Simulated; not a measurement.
# BaTiO3: stress in a strained cell

Aim: deform BaTiO3 (zz strain of -1 %) and compute stress, forces and field gradients with LAPW, PAW and all-electron datasets made for the crystal.

Computed with an electronic-structure code (DFT PBE, scalar-relativistic, unless a step's input says otherwise).

## Step 1: Starting point

It takes space group R3m (No. 160, trigonal). The conventional cell has a = 5.655 Å, b = 5.655 Å, c = 6.953 Å, α = 90.00°, β = 90.00°, γ = 120.00°. Ba (site symmetry 3m) has 12 O at 2.79 to 2.88 Å as nearest neighbours. Ti (site symmetry 3m) has 6 O at 1.88 to 2.14 Å as nearest neighbours. Around O (site symmetry m) lie 2 Ti at 1.88 to 2.14 Å.

Structure file:

```
CELL_PARAMETERS angstrom
2.82767 1.63255 2.31773
-2.82767 1.63255 2.31773
0.00000 -3.26511 2.31773
ATOMIC_POSITIONS crystal
Ba 0.00000 0.00000 0.00000
Ti 0.51400 0.51400 0.51400
O 0.49160 0.49160 0.98150
O 0.49160 0.98150 0.49160
O 0.98150 0.49160 0.49160
```

Atoms are numbered in the order of the input: Ba1, Ti2, O3, O4, O5.

## Step 2: After the deformation

Space group R3m before, R3m after.

## Step 3: LAPW, all electrons

input.yaml

```yaml
crystal:
  lattice:
    - [2.8276681575, 1.6325549719, 2.2945542919]
    - [-2.8276681575, 1.6325549719, 2.2945542919]
    - [0.0, -3.2651099438, 2.2945542919]
  atoms:
    - { symbol: Ba, position: [0.0, 0.0, 0.0] }
    - { symbol: Ti, position: [0.514, 0.514, 0.514] }
    - { symbol: O, position: [0.4916, 0.4916, 0.9815] }
    - { symbol: O, position: [0.4916, 0.9815, 0.4916] }
    - { symbol: O, position: [0.9815, 0.4916, 0.4916] }
kpoints:
  mp_grid: { grid: [9, 9, 9] }
  band_path:
    path:
      - [0.0, 0.0, 0.0]
      - [0.5, 0.0, 0.0]
      - [0.5, -0.5, 0.5]
      - [0.4959045478, -0.5040954522, 0.4959045478]
      - [0.4959045478, 0.4959045478, 0.4959045478]
      - [0.0, 0.0, 0.0]
      - [0.5, -0.5, 0.0]
    npoints: 5
scf:
  occupations: { method: fermi_dirac, width: 0.05 }
hamiltonian:
  xc: pbe
  pseudopotentials: { kind: all_electron, lapw: { basis_error: 0.001 } }
output:
  forces: true
  stress: true
  eigenvalues: true
```

The run is started by

```bash
dft run input.yaml --threads 2 --pin off --max-ram 6144MiB --backend cpu --events-out ev --progress --plain --runs-dir out
```

Standard output (excerpt; [...] marks lines left out):

```text
LAPW: plane waves up to 10.776 Å⁻¹, error target 1.0e-3 eV per atom; small_component_spin mean_spin; O in spheres of 0.872 Å, 8 of its electrons in bands, Dirac shells []; Ti in spheres of 0.998 Å, 20 of its electrons in bands, Dirac shells []; Ba in spheres of 1.097 Å, 28 of its [...]
Pseudopotentials: kind: all_electron
Pseudopotential: Ba, LAPW, valence charge 28, Koelling and Harmon's equation, gaussian nucleus
Pseudopotential: Ti, LAPW, valence charge 20, Koelling and Harmon's equation, gaussian nucleus
Pseudopotential: O, LAPW, valence charge 8, Koelling and Harmon's equation, gaussian nucleus
Functional definition: PBE
[...]
Crystal: 5 atoms, lattice volume = 63.554 Å³
Basis set: ecut = 442.4609308489249 eV, 1357 PW (Γ), exchange–correlation at level 2
Bands: 44, of which v1, the nominal top of the filled ones, is band 36 counted from 1 (35 counted from 0)
Symmetry: 6 space group operations
Space group: R3m (ITA 160), of the structure as read, at distance tolerance 4.0e-5 Å
k-points: 85 of 729 (time reversal used)
[...]
SCF iter   1: F=—  HF=-250764.991643 eV  |F-HF|=—  |Δ(HF+E_count)|=         —  Δρ=1.41e-1  dr2=1.48e1  ethr=2.06e-2  ⟨swp⟩=2.0  Hψ=24281  notcnv=0
[...]
the basis was enlarged: its passes take 853.7 KiB over the memory plan, 2 of 2 planned eigensolver slots
[...]
SCF iter  11: F=-250758.805601 eV  HF=-250758.805601 eV  |F-HF|=3.61e-9  |Δ(HF+E_count)|=   7.22e-9  Δρ=3.32e-6  dr2=5.74e-9  ethr=1.24e-10  ⟨swp⟩=2.0  Hψ=11390  notcnv=0
[...]
NSCF: frozen V_eff on 31 k-points
SCF converged after 11 iterations
Free energy (F): -250758.805601 eV
[...]
E sigma→0 (E₀):  -250758.805601 eV
Fermi energy:    13.585849 eV
[...]
--- Forces (eV/Å), atoms counted from 1 ---
  atom   1  Ba     0.00000000     0.00000000     0.09269794
  atom   2  Ti     0.00000000     0.00000000    -0.18606719
  atom   3  O     -0.00000000    -0.22300211     0.03112002
  atom   4  O     -0.19312549     0.11150105     0.03112002
  atom   5  O      0.19312549     0.11150105     0.03112002
[...]
--- Stress (GPa, compression-positive) ---
        6.111790      -0.000000       0.000000
       -0.000000       6.111790      -0.000000
        0.000000      -0.000000       8.096750
  P = ⅓ Tr σ = 6.7734 GPa (67.734 kbar)
--- Band table (eV; the first three rows and the last of 85) ---
[...]
```

Wall time 2.4 min (2 threads of Arm Neoverse V1, shared host); peak memory 0.93 GiB.

In short: pressure 6.77 GPa; gap 2.42 eV, indirect from T to Γ; largest force 0.225 eV/Å.

## Step 4: PAW with frozen cores

input.yaml

```yaml
crystal:
  lattice:
    - [2.8276681575, 1.6325549719, 2.2945542919]
    - [-2.8276681575, 1.6325549719, 2.2945542919]
    - [0.0, -3.2651099438, 2.2945542919]
  atoms:
    - { symbol: Ba, position: [0.0, 0.0, 0.0] }
    - { symbol: Ti, position: [0.514, 0.514, 0.514] }
    - { symbol: O, position: [0.4916, 0.4916, 0.9815] }
    - { symbol: O, position: [0.4916, 0.9815, 0.4916] }
    - { symbol: O, position: [0.9815, 0.4916, 0.4916] }
kpoints:
  mp_grid: { grid: [9, 9, 9] }
scf:
  occupations: { method: fermi_dirac, width: 0.05 }
hamiltonian:
  xc: pbe
  pseudopotentials: { kind: paw }
output:
  forces: true
  stress: true
  eigenvalues: true
  efg: { contact_densities: true }
```

The run is started by

```bash
dft run input.yaml --threads 2 --pin off --max-ram 6144MiB --backend cpu --events-out ev --progress --plain --runs-dir out
```

Standard output (excerpt; [...] marks lines left out):

```text
Ba: output.efg is read without spin–orbit coupling, which moves field gradients at and beside such atoms by some per cent and up to a factor of two; PAW files take it under magnetization.noncollinear and magnetization.spin_orbit
[...]
Pseudopotentials: kind: paw
Pseudopotential: Ba, paw, valence charge 10, recommended cutoff 420 eV (normal)
Pseudopotential: Ti, paw, valence charge 12, recommended cutoff 420 eV (normal)
Pseudopotential: O, paw, valence charge 6, recommended cutoff 420 eV (normal)
Functional definition: PBE
[...]
Crystal: 5 atoms, lattice volume = 63.554 Å³
Basis set: ecut = 420 eV, 1237 PW (Γ), exchange–correlation on 54×54×54 points (8 copies of the dense FFT grid, shifted against one another)
Bands: 25, of which v1, the nominal top of the filled ones, is band 20 counted from 1 (19 counted from 0)
Symmetry: 6 space group operations
[...]
--- Stress (GPa, compression-positive) ---
        6.126646      -0.000000       0.000000
       -0.000000       6.126646      -0.000000
        0.000000      -0.000000       8.108648
  P = ⅓ Tr σ = 6.7873 GPa (67.873 kbar)
--- PAW observables at the nuclei: V_zz in 10²¹ V/m², potentials from the cell's mean, atoms counted from 1 ---
  atom   1  Ba V_zz =    -0.433702   η = 0.0000   by run symmetry: allowed
            electrostatic potential = -9628.109487 V   contact ρ = 2065457.956851 e/Å³
  atom   2  Ti V_zz =    +1.339144   η = 0.0000   by run symmetry: allowed
            electrostatic potential = -2530.686232 V   contact ρ = 56791.851962 e/Å³
  atom   3  O  V_zz =    +2.052897   η = 0.0465   by run symmetry: allowed
            electrostatic potential = -628.256269 V   contact ρ = 2157.465248 e/Å³
[...]
            electrostatic potential = -628.256269 V   contact ρ = 2157.465248 e/Å³
[...]
            electrostatic potential = -628.256269 V   contact ρ = 2157.465248 e/Å³
--- Band table (eV; the first three rows and the last of 85) ---
[... band rows left out ...]
[...]
```

Wall time 9.4 s (2 threads of Arm Neoverse V1, shared host); peak memory 0.51 GiB.

In short: pressure 6.79 GPa; gap on the k mesh 2.46 eV (an odd mesh misses the zone boundary); largest force 0.227 eV/Å; Vzz Ba1 -0.43 (η = 0.00), Ti2 1.34 (η = 0.00), O3 2.05 (η = 0.05) (10²¹ V/m²).

## Step 5: Datasets made for this crystal

input.yaml, as its differences from that of step 4:

```diff
@@ -17,3 +17,3 @@
   xc: pbe
-  pseudopotentials: { kind: paw }
+  pseudopotentials: { kind: all_electron, datasets: crystal }
 output:
```

The run is started by

```bash
dft run input.yaml --threads 2 --pin off --max-ram 6144MiB --backend cpu --events-out ev --progress --plain --runs-dir out
```

Standard output (excerpt; [...] marks lines left out):

```text
[...]
Ba: output.efg is read without spin–orbit coupling, which moves field gradients at and beside such atoms by some per cent and up to a factor of two; PAW files take it under magnetization.noncollinear and magnetization.spin_orbit
[...]
Pseudopotentials: kind: all_electron
Pseudopotential: Ba, paw, valence charge 10, recommended cutoff 600 eV (normal), Koelling and Harmon's equation, gaussian nucleus
Pseudopotential: Ti, paw, valence charge 12, recommended cutoff 600 eV (normal), Koelling and Harmon's equation, gaussian nucleus
Pseudopotential: O, paw, valence charge 6, recommended cutoff 600 eV (normal), Koelling and Harmon's equation, gaussian nucleus
Functional definition: PBE
[...]
Crystal: 5 atoms, lattice volume = 63.554 Å³
Basis set: ecut = 600 eV, 2103 PW (Γ), exchange–correlation on 64×64×64 points (8 copies of the dense FFT grid, shifted against one another)
[...]
--- Stress (GPa, compression-positive) ---
        6.112911      -0.000000       0.000000
       -0.000000       6.112911      -0.000000
        0.000000      -0.000000       8.097301
  P = ⅓ Tr σ = 6.7744 GPa (67.744 kbar)
--- PAW observables at the nuclei: V_zz in 10²¹ V/m², potentials from the cell's mean, atoms counted from 1 ---
  atom   1  Ba V_zz =    -0.429933   η = 0.0000   by run symmetry: allowed
            electrostatic potential = -9627.991732 V   contact ρ = 2065097.444511 e/Å³
  atom   2  Ti V_zz =    +1.324664   η = 0.0000   by run symmetry: allowed
            electrostatic potential = -2530.447764 V   contact ρ = 56839.244915 e/Å³
  atom   3  O  V_zz =    +1.975251   η = 0.0485   by run symmetry: allowed
            electrostatic potential = -628.285268 V   contact ρ = 2157.994037 e/Å³
[...]
            electrostatic potential = -628.285268 V   contact ρ = 2157.994039 e/Å³
[...]
            electrostatic potential = -628.285268 V   contact ρ = 2157.994039 e/Å³
--- Band table (eV; the first three rows and the last of 85) ---
[... band rows left out ...]
[...]
```

Wall time 58 s (2 threads of Arm Neoverse V1, shared host); peak memory 1.7 GiB.

Result: pressure 6.77 GPa; gap on the k mesh 2.46 eV (an odd mesh misses the zone boundary); largest force 0.226 eV/Å; Vzz Ba1 -0.43 (η = 0.00), Ti2 1.32 (η = 0.00), O3 1.98 (η = 0.05) (10²¹ V/m²).

## Step 6: Stress and forces compared

Stress (GPa, compression positive):

```csv
method,xx,yy,zz,yz,xz,xy
LAPW,6.11,6.11,8.10,0.00,0.00,0.00
PAW,6.13,6.13,8.11,0.00,0.00,0.00
crystal datasets,6.11,6.11,8.10,0.00,0.00,0.00
```

Forces (eV/Å):

```csv
atom,LAPW x,LAPW y,LAPW z,PAW x,PAW y,PAW z,crystal datasets x,crystal datasets y,crystal datasets z
Ba1,0.000,0.000,0.093,0.000,0.000,0.093,0.000,0.000,0.093
Ti2,0.000,0.000,-0.186,0.000,0.000,-0.189,0.000,0.000,-0.187
O3,0.000,-0.223,0.031,0.000,-0.225,0.032,0.000,-0.224,0.031
O4,-0.193,0.112,0.031,-0.195,0.112,0.032,-0.194,0.112,0.031
O5,0.193,0.112,0.031,0.195,0.112,0.032,0.194,0.112,0.031
```

| method | pressure (GPa) | gap on the k mesh (eV) | largest force (eV/Å) | Vzz Ba1 (10²¹ V/m²) | Vzz Ti2 (10²¹ V/m²) | Vzz O3 (10²¹ V/m²) | SCF cycles, all passes |
| --- | --- | --- | --- | --- | --- | --- | --- |
| LAPW | 6.77 | 2.46 | 0.225 | – | – | – | 11 |
| PAW | 6.79 | 2.46 | 0.227 | -0.43 | 1.34 | 2.05 | 6 |
| crystal datasets | 6.77 | 2.46 | 0.226 | -0.43 | 1.32 | 1.98 | 11 |

## Step 7: What came out

| quantity | value |
| --- | --- |
| pressure | LAPW 6.77, PAW 6.79, crystal datasets 6.77 GPa |
| largest shear or deviatoric stress (LAPW) | 1.32 GPa |

**Reading.** The largest part of the stress beyond the pressure is 1.32 GPa in size, in the zz component; the atoms are carried along and not relaxed. No run of the undeformed cell stands beside it, so the pressure holds what the given cell had before the change. Crystal datasets: stress within 0.01 GPa of LAPW, forces within 1 meV/Å. Spin-orbit coupling is left out, though the cell holds Ba; in elements this heavy it can shift bands and gaps by tenths of an eV.

These are semilocal Kohn-Sham gaps, which aren't the measured quantity. Such gaps usually fall short of the measured ones.
